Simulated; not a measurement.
# C₂H₉FSi₂: single points with varied inputs

How do the results and run time of C₂H₉FSi₂ respond when the settings are drawn wide?

Computed with an electronic-structure code, Gaussian basis. Level: the settings change from run to run.

### 1 The molecule

An earlier PBE0-D4 in a triple-zeta def2 set relaxation fixed the geometry.

14 atoms, charge 0, spin multiplicity 1.

Atoms are counted from 1 here; the program's logs count them from 0.

Bond lengths: C1–Si2 1.869 Å, C1–H6 1.092 Å, C1–H7 1.093 Å, C1–H8 1.093 Å, Si2–C3 1.878 Å, Si2–H9 1.490 Å, Si2–H10 1.490 Å, C3–Si4 1.850 Å, C3–H11 1.096 Å, C3–H12 1.096 Å, Si4–F5 1.605 Å, Si4–H13 1.484 Å, Si4–H14 1.484 Å. Angles: Si2–C1–H6 110.8°, Si2–C1–H7 110.9°, Si2–C1–H8 110.9°, H6–C1–H7 108.1°, H6–C1–H8 108.1°, H7–C1–H8 108.1°, C1–Si2–C3 111.3°, C1–Si2–H9 109.9°, C1–Si2–H10 109.9°, C3–Si2–H9 109.0°, C3–Si2–H10 109.0°, H9–Si2–H10 107.5°, Si2–C3–Si4 115.1°, Si2–C3–H11 108.4°, Si2–C3–H12 108.4°, Si4–C3–H11 108.7°, Si4–C3–H12 108.7°, H11–C3–H12 107.3° and more.

### 2 BHLYP/cc-pVTZ

Set apart from the defaults: D3(BJ) dispersion.

in.yaml reads:

```yaml
crystal:
  periodic: [false, false, false]
  atoms:
    - {symbol: C, position_ang: [-0.840219, 0.583676, 2.202604]}
    - {symbol: Si, position_ang: [0.409131, 0.286740, 0.844566]}
    - {symbol: C, position_ang: [-0.426988, -0.265895, -0.744123]}
    - {symbol: Si, position_ang: [0.717880, -0.585934, -2.162079]}
    - {symbol: F, position_ang: [-0.120693, -1.050036, -3.449504]}
    - {symbol: H, position_ang: [-0.344801, 0.903829, 3.122135]}
    - {symbol: H, position_ang: [-1.402186, -0.327761, 2.420225]}
    - {symbol: H, position_ang: [-1.552040, 1.360484, 1.913183]}
    - {symbol: H, position_ang: [1.382596, -0.758178, 1.269660]}
    - {symbol: H, position_ang: [1.177669, 1.535538, 0.579799]}
    - {symbol: H, position_ang: [-1.148081, 0.504083, -1.041998]}
    - {symbol: H, position_ang: [-0.993895, -1.180912, -0.536953]}
    - {symbol: H, position_ang: [1.671593, -1.678114, -1.845851]}
    - {symbol: H, position_ang: [1.456936, 0.643377, -2.542866]}
basis:
  gaussian: {orbitals: cc-pVTZ}
hamiltonian: {xc: {name: BHLYP}, dispersion: d3bj}
output: {forces: true}
```

The run is started by

```console
$ dft run in.yaml --threads 4 --pin off --events-out ev --progress --plain --max-ram 10444MiB
```

The log of the run, cut to the lines that bear on the results:

```text
Functional definition: BHLYP
  name "BHLYP"
  cite "Becke, J. Chem. Phys. 98, 1372 (1993) doi:10.1063/1.464304"
  cite "Becke, Phys. Rev. A 38, 3098 (1988) doi:10.1103/PhysRevA.38.3098"
  cite "Lee, Yang & Parr, Phys. Rev. B 37, 785 (1988) doi:10.1103/PhysRevB.37.785"
[...]
1715 factors; their error is unknown
[...]
mean field -20695.46555911 eV, -760.5443314070 hartree, gradient 2.8e-5 eV, S^2 0.000000; 0 other end points of the search recorded, 0 dependent functions left out
[...]
reference -20695.46576872 eV, -760.5443391099 hartree; 29, 29 occupied and 255, 255 virtual orbitals, 1715 factors
Total energy: -20695.91378495 eV, -760.5608034025 hartree
Atom 0 at    -0.840219     0.583676     2.202604 Å, force    -0.178288     0.045626     0.204678 eV/Å
Atom 1 at     0.409131     0.286740     0.844566 Å, force     0.193782     0.020830     0.011962 eV/Å
Atom 2 at    -0.426988    -0.265895    -0.744123 Å, force    -0.285024    -0.034758    -0.029439 eV/Å
Atom 3 at     0.717880    -0.585934    -2.162079 Å, force     0.153850    -0.014868    -0.097186 eV/Å
Atom 4 at    -0.120693    -1.050036    -3.449504 Å, force     0.076676     0.046387     0.131030 eV/Å
Atom 5 at    -0.344801     0.903829     3.122135 Å, force    -0.150178    -0.088711    -0.251098 eV/Å
Atom 6 at    -1.402186    -0.327761     2.420225 Å, force     0.149878     0.257993    -0.056065 eV/Å
Atom 7 at    -1.552040     1.360484     1.913183 Å, force     0.192076    -0.218445     0.086960 eV/Å
Atom 8 at     1.382596    -0.758178     1.269660 Å, force    -0.131362     0.140773    -0.059290 eV/Å
Atom 9 at     1.177669     1.535538     0.579799 Å, force    -0.103635    -0.169368     0.034018 eV/Å
Atom 10 at    -1.148081     0.504083    -1.041998 Å, force     0.194601    -0.233196     0.087990 eV/Å
Atom 11 at    -0.993895    -1.180912    -0.536953 Å, force     0.148369     0.271945    -0.063449 eV/Å
Atom 12 at     1.671593    -1.678114    -1.845851 Å, force    -0.147018     0.167744    -0.054000 eV/Å
Atom 13 at     1.456936     0.643377    -2.542866 Å, force    -0.113725    -0.191953     0.053890 eV/Å
Dipole moment:    -0.141070     0.104775     0.390820 e Å
```

Run time: 4.7 s. Hardware: 4 threads of Intel Xeon Platinum 8488C, shared host; peak memory 0.96 GiB.

Largest force 0.316 eV/Å, dipole 2.06 D.

### 3 wB97X/aug-cc-pVTZ

Options: multiplicity 3, a point charge of -1.00 e beside it.

in.yaml: that of step 2 with these lines changed.

```diff
@@ -18,4 +18,5 @@
 basis:
-  gaussian: {orbitals: cc-pVTZ}
-hamiltonian: {xc: {name: BHLYP}, dispersion: d3bj}
+  gaussian: {orbitals: aug-cc-pVTZ, point_charges: [{charge: -1.00, position_ang: [5.409, -0.419, 0.384]}]}
+magnetization: {spin_polarized: true, initial_magnetization: 2}
+hamiltonian: {xc: {name: wB97X}}
 output: {forces: true}
```

Same command.

The log of the run, cut to the lines that bear on the results:

```text
Functional definition: wB97X
  name "wB97X"
  cite "Chai & Head-Gordon, J. Chem. Phys. 128, 084106 (2008) doi:10.1063/1.2834918"
  cite "Becke, J. Chem. Phys. 107, 8554 (1997) doi:10.1063/1.475007"
[...]
  # The coefficients of nought are those of the uniform gas.
[...]
      + exact_x_lr(omega)
[...]
      + integral(e_c_pw_opposite_spin*poly(b97_u_opposite, 1, cos1, cos2, cos3, cos4))
1850 factors; their error is unknown
724 factors; integrals over basis functions are off by at most 1.8e-5 eV
[...]
mean field -20689.00247667 eV, -760.3068175081 hartree, gradient 1.8e-5 eV, S^2 2.010227; 6 other end points of the search recorded, 0 dependent functions left out
[...]
reference -20689.00246911 eV, -760.3068172304 hartree; 30, 28 occupied and 415, 417 virtual orbitals, 1850 factors
Total energy: -20689.00246911 eV, -760.3068172304 hartree
[...]
Atom 4 at    -0.120693    -1.050036    -3.449504 Å, force    -0.348990     0.129906     0.534319 eV/Å
Atom 5 at    -0.344801     0.903829     3.122135 Å, force     0.725870    -0.017401    -0.239802 eV/Å
Atom 6 at    -1.402186    -0.327761     2.420225 Å, force     0.018671     0.096609    -0.094232 eV/Å
Atom 7 at    -1.552040     1.360484     1.913183 Å, force     0.031733    -0.132572    -0.030171 eV/Å
Atom 8 at     1.382596    -0.758178     1.269660 Å, force    -0.227799     0.028610    -0.245232 eV/Å
Atom 9 at     1.177669     1.535538     0.579799 Å, force    -0.218530    -0.179871    -0.167398 eV/Å
Atom 10 at    -1.148081     0.504083    -1.041998 Å, force    -0.222799    -0.009798    -0.216548 eV/Å
Atom 11 at    -0.993895    -1.180912    -0.536953 Å, force    -0.175006    -0.085806    -0.168787 eV/Å
Atom 12 at     1.671593    -1.678114    -1.845851 Å, force    -0.369389    -0.006016     0.239946 eV/Å
Atom 13 at     1.456936     0.643377    -2.542866 Å, force    -0.375438     0.057849     0.210049 eV/Å
Dipole moment:     2.104698    -0.156291     0.467229 e Å
```

Wall time 2.8 min (4 threads of Intel Xeon Platinum 8488C, shared host); peak memory 4.5 GiB.

Largest force 3.606 eV/Å, dipole 10.38 D, ⟨S²⟩ 2.010.

### 4 revPBE0/cc-pVTZ-DK

Options: atoms shaken by 0.03 Å, high accuracy.

in.yaml reads:

```yaml
crystal:
  periodic: [false, false, false]
  atoms:
    - {symbol: C, position_ang: [-0.855092, 0.553658, 2.182146]}
    - {symbol: Si, position_ang: [0.393205, 0.284705, 0.869522]}
    - {symbol: C, position_ang: [-0.455187, -0.271499, -0.701320]}
    - {symbol: Si, position_ang: [0.746956, -0.516809, -2.186776]}
    - {symbol: F, position_ang: [-0.136831, -1.098501, -3.470495]}
    - {symbol: H, position_ang: [-0.388775, 0.884624, 3.147695]}
    - {symbol: H, position_ang: [-1.386770, -0.319789, 2.405943]}
    - {symbol: H, position_ang: [-1.505284, 1.378827, 1.911047]}
    - {symbol: H, position_ang: [1.396856, -0.775899, 1.244542]}
    - {symbol: H, position_ang: [1.142058, 1.597268, 0.516922]}
    - {symbol: H, position_ang: [-1.126091, 0.526219, -1.041380]}
    - {symbol: H, position_ang: [-0.976921, -1.155175, -0.570667]}
    - {symbol: H, position_ang: [1.635320, -1.669969, -1.841035]}
    - {symbol: H, position_ang: [1.501795, 0.704204, -2.568438]}
basis:
  gaussian: {orbitals: cc-pVTZ-DK}
hamiltonian: {xc: {name: revPBE0}}
accuracy: high
```

The command is unchanged.

The log of the run, cut to the lines that bear on the results:

```text
Functional definition: revPBE0
  name "revPBE0"
  cite "Zhang & Yang, Phys. Rev. Lett. 80, 890 (1998) doi:10.1103/PhysRevLett.80.890"
  cite "Adamo & Barone, J. Chem. Phys. 110, 6158 (1999) doi:10.1063/1.478522"
  cite "Perdew, Burke & Ernzerhof, Phys. Rev. Lett. 77, 3865 (1996) doi:10.1103/PhysRevLett.77.3865"
[...]
5116 factors; integrals over basis functions are off by at most 2.2e-8 eV
[...]
mean field -20728.48874788 eV, -761.7579112101 hartree, gradient 5.6e-8 eV, S^2 0.000000; 0 other end points of the search recorded, 0 dependent functions left out
reference -20728.48875229 eV, -761.7579113724 hartree; 29, 29 occupied and 255, 255 virtual orbitals, 5116 factors
Total energy: -20728.48875229 eV, -761.7579113724 hartree
Relativity: scalar
```

It took 17 s on 4 threads of Intel Xeon Platinum 8488C, shared host; peak memory 2.5 GiB.

### 5 r2SCAN/cc-pVDZ

Options: charge +1, multiplicity 2, density fitting with def2-universal-jkfit, a point charge of 0.50 e beside it, D3(BJ) dispersion, high accuracy.

in.yaml reads:

```yaml
crystal:
  periodic: [false, false, false]
  atoms:
    - {symbol: C, position_ang: [-0.840219, 0.583676, 2.202604]}
    - {symbol: Si, position_ang: [0.409131, 0.286740, 0.844566]}
    - {symbol: C, position_ang: [-0.426988, -0.265895, -0.744123]}
    - {symbol: Si, position_ang: [0.717880, -0.585934, -2.162079]}
    - {symbol: F, position_ang: [-0.120693, -1.050036, -3.449504]}
    - {symbol: H, position_ang: [-0.344801, 0.903829, 3.122135]}
    - {symbol: H, position_ang: [-1.402186, -0.327761, 2.420225]}
    - {symbol: H, position_ang: [-1.552040, 1.360484, 1.913183]}
    - {symbol: H, position_ang: [1.382596, -0.758178, 1.269660]}
    - {symbol: H, position_ang: [1.177669, 1.535538, 0.579799]}
    - {symbol: H, position_ang: [-1.148081, 0.504083, -1.041998]}
    - {symbol: H, position_ang: [-0.993895, -1.180912, -0.536953]}
    - {symbol: H, position_ang: [1.671593, -1.678114, -1.845851]}
    - {symbol: H, position_ang: [1.456936, 0.643377, -2.542866]}
basis:
  gaussian: {orbitals: cc-pVDZ, fitting: {mean_field: def2-universal-jkfit}, point_charges: [{charge: 0.50, position_ang: [6.623, 0.339, 0.397]}]}
total_charge: 1
magnetization: {spin_polarized: true, initial_magnetization: 1}
hamiltonian: {xc: {name: r2SCAN}, dispersion: d3bj}
accuracy: high
```

Launched as before.

The log of the run, cut to the lines that bear on the results:

```text
Warning: the engine holds no damping parameters fitted to this dispersion correction and functional, so the run takes those fitted to r2scan beside the three-body term, which d3bj leaves out (hamiltonian.dispersion, under Limitations)
Functional definition: r2SCAN
  name "r2SCAN"
  cite "Furness, Kaplan, Ning, Perdew & Sun, J. Phys. Chem. Lett. 11, 8208 (2020) doi:10.1021/acs.jpclett.0c02405"
  cite "Furness, Kaplan, Ning, Perdew & Sun, J. Phys. Chem. Lett. 11, 9248 (2020) doi:10.1021/acs.jpclett.0c03077"
  parent r2scan
[...]
645 factors; integrals over basis functions are off by at most 3.3e-1 eV
[...]
mean field -20679.47434562 eV, -759.9566651506 hartree, gradient 8.9e-8 eV, S^2 0.755284; 8 other end points of the search recorded, 0 dependent functions left out
reference -20679.47434829 eV, -759.9566652485 hartree; 29, 28 occupied and 94, 95 virtual orbitals, 645 factors
Total energy: -20679.56446319 eV, -759.9599769099 hartree
```

Wall time 12 s (4 threads of Intel Xeon Platinum 8488C, shared host).

⟨S²⟩ 0.755.

### 6 revPBE/6-31G

This run has atoms shaken by 0.08 Å, the search for lower states set to full.

in.yaml reads:

```yaml
crystal:
  periodic: [false, false, false]
  atoms:
    - {symbol: C, position_ang: [-0.757847, 0.420649, 2.204762]}
    - {symbol: Si, position_ang: [0.281373, 0.242630, 0.814192]}
    - {symbol: C, position_ang: [-0.314519, -0.212599, -0.678650]}
    - {symbol: Si, position_ang: [0.728421, -0.667047, -2.137457]}
    - {symbol: F, position_ang: [-0.092478, -1.095898, -3.427830]}
    - {symbol: H, position_ang: [-0.337085, 0.822496, 3.164305]}
    - {symbol: H, position_ang: [-1.350937, -0.278335, 2.393428]}
    - {symbol: H, position_ang: [-1.704914, 1.268259, 1.790460]}
    - {symbol: H, position_ang: [1.290869, -0.689596, 1.222503]}
    - {symbol: H, position_ang: [1.269753, 1.549792, 0.379117]}
    - {symbol: H, position_ang: [-1.107921, 0.454572, -0.930712]}
    - {symbol: H, position_ang: [-1.046459, -1.039869, -0.501746]}
    - {symbol: H, position_ang: [1.688593, -1.580996, -1.768064]}
    - {symbol: H, position_ang: [1.378594, 0.704547, -2.496380]}
basis:
  gaussian: {orbitals: 6-31G}
hamiltonian: {xc: {name: revPBE}}
scf: {lower_state_search: full}
```

Same command.

The log of the run:

```text
Functional definition: revPBE
  name "revPBE"
  cite "Zhang & Yang, Phys. Rev. Lett. 80, 890 (1998) doi:10.1103/PhysRevLett.80.890"
  cite "Perdew, Burke & Ernzerhof, Phys. Rev. Lett. 77, 3865 (1996) doi:10.1103/PhysRevLett.77.3865"
  parameter kappa = 1.245
  parameter beta = 0.06672455060314922
  exchange = pbe_x(kappa = kappa, mu = beta*pi^2/3)
  correlation = pbe_c(beta = beta)
897 factors; integrals over basis functions are off by at most 2.0e-4 eV
mean field evaluation 1: about -20669.4327 eV, gradient 7.5e1 eV
mean field evaluation 2: about -20669.4120 eV, gradient 7.5e1 eV
mean field evaluation 4: about -20682.1194 eV, gradient 1.0e1 eV
mean field evaluation 8: about -20682.4199 eV, gradient 2.6e-1 eV
mean field evaluation 16: about -20682.4161 eV, gradient 3.1e-5 eV
mean field -20682.41608597 eV, -760.0647721142 hartree, gradient 3.5e-5 eV, S^2 0.000000; 0 other end points of the search recorded, 0 dependent functions left out
reference -20682.41613594 eV, -760.0647739507 hartree; 29, 29 occupied and 42, 42 virtual orbitals, 897 factors
Total energy: -20682.41613594 eV, -760.0647739507 hartree
```

It took 0.7 s on 4 threads of Intel Xeon Platinum 8488C, shared host.

### 7 r2SCAN50/aug-pcseg-2

This run has atoms shaken by 0.08 Å, a grid of angular degree 11, D3(BJ) with three-body dispersion, relativity set to none.

in.yaml reads:

```yaml
crystal:
  periodic: [false, false, false]
  atoms:
    - {symbol: C, position_ang: [-0.734142, 0.490509, 2.305638]}
    - {symbol: Si, position_ang: [0.363149, 0.362864, 0.865432]}
    - {symbol: C, position_ang: [-0.445923, -0.280674, -0.809472]}
    - {symbol: Si, position_ang: [0.716265, -0.583489, -2.091989]}
    - {symbol: F, position_ang: [0.054416, -0.933677, -3.413422]}
    - {symbol: H, position_ang: [-0.356463, 1.034664, 3.155257]}
    - {symbol: H, position_ang: [-1.521204, -0.317234, 2.423097]}
    - {symbol: H, position_ang: [-1.497760, 1.345295, 2.009648]}
    - {symbol: H, position_ang: [1.564537, -0.828854, 1.264728]}
    - {symbol: H, position_ang: [1.214418, 1.467362, 0.602855]}
    - {symbol: H, position_ang: [-1.138093, 0.601341, -1.150638]}
    - {symbol: H, position_ang: [-1.023275, -1.089959, -0.631866]}
    - {symbol: H, position_ang: [1.727196, -1.876907, -1.776546]}
    - {symbol: H, position_ang: [1.461280, 0.648410, -2.608471]}
basis:
  gaussian: {orbitals: aug-pcseg-2, final_grid: {core_spheres: 5, valence_spheres: 4, degree: 11}}
hamiltonian: {xc: {name: r2SCAN50}, dispersion: d3bjatm, pseudopotentials: {relativity: none}}
output: {forces: true}
```

Same command.

The log of the run, cut to the lines that bear on the results:

```text
Functional definition: r2SCAN50
  name "r2SCAN50"
  cite "Bursch, Neugebauer, Ehlert & Grimme, J. Chem. Phys. 156, 134105 (2022) doi:10.1063/5.0086040"
  cite "Furness, Kaplan, Ning, Perdew & Sun, J. Phys. Chem. Lett. 11, 8208 (2020) doi:10.1021/acs.jpclett.0c02405"
  cite "Furness, Kaplan, Ning, Perdew & Sun, J. Phys. Chem. Lett. 11, 9248 (2020) doi:10.1021/acs.jpclett.0c03077"
  parent r2scan
[...]
1983 factors; their error is unknown
[...]
mean field -20690.83638318 eV, -760.3742123292 hartree, gradient 5.8e-5 eV, S^2 0.000000; 0 other end points of the search recorded, 0 dependent functions left out
[...]
reference -20690.83640011 eV, -760.3742129515 hartree; 29, 29 occupied and 416, 416 virtual orbitals, 1983 factors
Total energy: -20690.95356720 eV, -760.3785187624 hartree
Atom 0 at    -0.734142     0.490509     2.305638 Å, force    -4.377304     2.211455    -1.165877 eV/Å
[...]
Atom 4 at     0.054416    -0.933677    -3.413422 Å, force    -1.772491    -1.132773    -2.233919 eV/Å
Atom 5 at    -0.356463     1.034664     3.155257 Å, force     0.446860    -1.027700     0.610254 eV/Å
Atom 6 at    -1.521204    -0.317234     2.423097 Å, force     1.809755     0.731465     0.480418 eV/Å
Atom 7 at    -1.497760     1.345295     2.009648 Å, force     1.429883    -1.415005     0.079230 eV/Å
Atom 8 at     1.564537    -0.828854     1.264728 Å, force    -1.897973     1.746148    -0.687041 eV/Å
Atom 9 at     1.214418     1.467362     0.602855 Å, force     0.233320     1.196521    -0.182130 eV/Å
Atom 10 at    -1.138093     0.601341    -1.150638 Å, force     1.335714    -1.781410     0.563677 eV/Å
Atom 11 at    -1.023275    -1.089959    -0.631866 Å, force    -1.760169    -2.480633     0.666369 eV/Å
Atom 12 at     1.727196    -1.876907    -1.776546 Å, force    -1.440003     2.028052    -0.259119 eV/Å
Atom 13 at     1.461280     0.648410    -2.608471 Å, force    -0.093709    -0.586814     1.026618 eV/Å
Dipole moment:    -0.463575     0.304383     0.490405 e Å
```

Wall time 14 s (4 threads of Intel Xeon Platinum 8488C, shared host); peak memory 2.5 GiB.

Largest force 5.527 eV/Å, dipole 3.56 D.

### 8 PBE0-DH/aug-cc-pVDZ

Options: unrestricted orbitals.

in.yaml reads:

```yaml
crystal:
  periodic: [false, false, false]
  atoms:
    - {symbol: C, position_ang: [-0.840219, 0.583676, 2.202604]}
    - {symbol: Si, position_ang: [0.409131, 0.286740, 0.844566]}
    - {symbol: C, position_ang: [-0.426988, -0.265895, -0.744123]}
    - {symbol: Si, position_ang: [0.717880, -0.585934, -2.162079]}
    - {symbol: F, position_ang: [-0.120693, -1.050036, -3.449504]}
    - {symbol: H, position_ang: [-0.344801, 0.903829, 3.122135]}
    - {symbol: H, position_ang: [-1.402186, -0.327761, 2.420225]}
    - {symbol: H, position_ang: [-1.552040, 1.360484, 1.913183]}
    - {symbol: H, position_ang: [1.382596, -0.758178, 1.269660]}
    - {symbol: H, position_ang: [1.177669, 1.535538, 0.579799]}
    - {symbol: H, position_ang: [-1.148081, 0.504083, -1.041998]}
    - {symbol: H, position_ang: [-0.993895, -1.180912, -0.536953]}
    - {symbol: H, position_ang: [1.671593, -1.678114, -1.845851]}
    - {symbol: H, position_ang: [1.456936, 0.643377, -2.542866]}
basis:
  gaussian: {orbitals: aug-cc-pVDZ}
magnetization: {spin_polarized: true, initial_magnetization: 0}
hamiltonian: {xc: {name: PBE0-DH}}
output: {forces: true}
```

Launched as before.

The log of the run, cut to the lines that bear on the results:

```text
Functional definition: PBE0-DH
  name "PBE0-DH"
  cite "Brémond & Adamo, J. Chem. Phys. 135, 024106 (2011) doi:10.1063/1.3604569"
  cite "Perdew, Burke & Ernzerhof, Phys. Rev. Lett. 77, 3865 (1996) doi:10.1103/PhysRevLett.77.3865"
[...]
1996 factors; integrals over basis functions are off by at most 8.7e-4 eV
[...]
mean field -20679.01893872 eV, -759.9399292556 hartree, gradient 7.0e-6 eV, S^2 0.000000; 0 other end points of the search recorded, 0 dependent functions left out
13 core orbitals not correlated: weight in the atoms' cores, before any rotation towards them, 1.000 or more for the frozen orbitals, at most 0.000 for the correlated occupied ones
reference -20679.01898724 eV, -759.9399310386 hartree; 16, 16 occupied and 175, 175 virtual orbitals, 1996 factors
second order -24.22891471 eV of doubles, -0.00000000 eV of singles
[...]
Atom 4 at    -0.120693    -1.050036    -3.449504 Å, force    -0.708196    -0.389301    -1.078359 eV/Å
Atom 5 at    -0.344801     0.903829     3.122135 Å, force     0.046736     0.033579     0.097824 eV/Å
Atom 6 at    -1.402186    -0.327761     2.420225 Å, force    -0.066490    -0.095646     0.027052 eV/Å
Atom 7 at    -1.552040     1.360484     1.913183 Å, force    -0.082377     0.082510    -0.026524 eV/Å
Atom 8 at     1.382596    -0.758178     1.269660 Å, force     0.076802    -0.083610     0.035655 eV/Å
Atom 9 at     1.177669     1.535538     0.579799 Å, force     0.060392     0.100716    -0.019630 eV/Å
Atom 10 at    -1.148081     0.504083    -1.041998 Å, force    -0.083795     0.071415    -0.038393 eV/Å
Atom 11 at    -0.993895    -1.180912    -0.536953 Å, force    -0.068719    -0.093600     0.011094 eV/Å
Atom 12 at     1.671593    -1.678114    -1.845851 Å, force     0.066240    -0.084199     0.008270 eV/Å
Atom 13 at     1.456936     0.643377    -2.542866 Å, force     0.050624     0.084654    -0.042450 eV/Å
Dipole moment:    -0.138503     0.110227     0.408159 e Å
```

Run time: 22 s. Hardware: 4 threads of Intel Xeon Platinum 8488C, shared host; peak memory 1.2 GiB.

Largest force 1.348 eV/Å, dipole 2.14 D, ⟨S²⟩ 0.000.

(Part 1 of 2 ends here.)
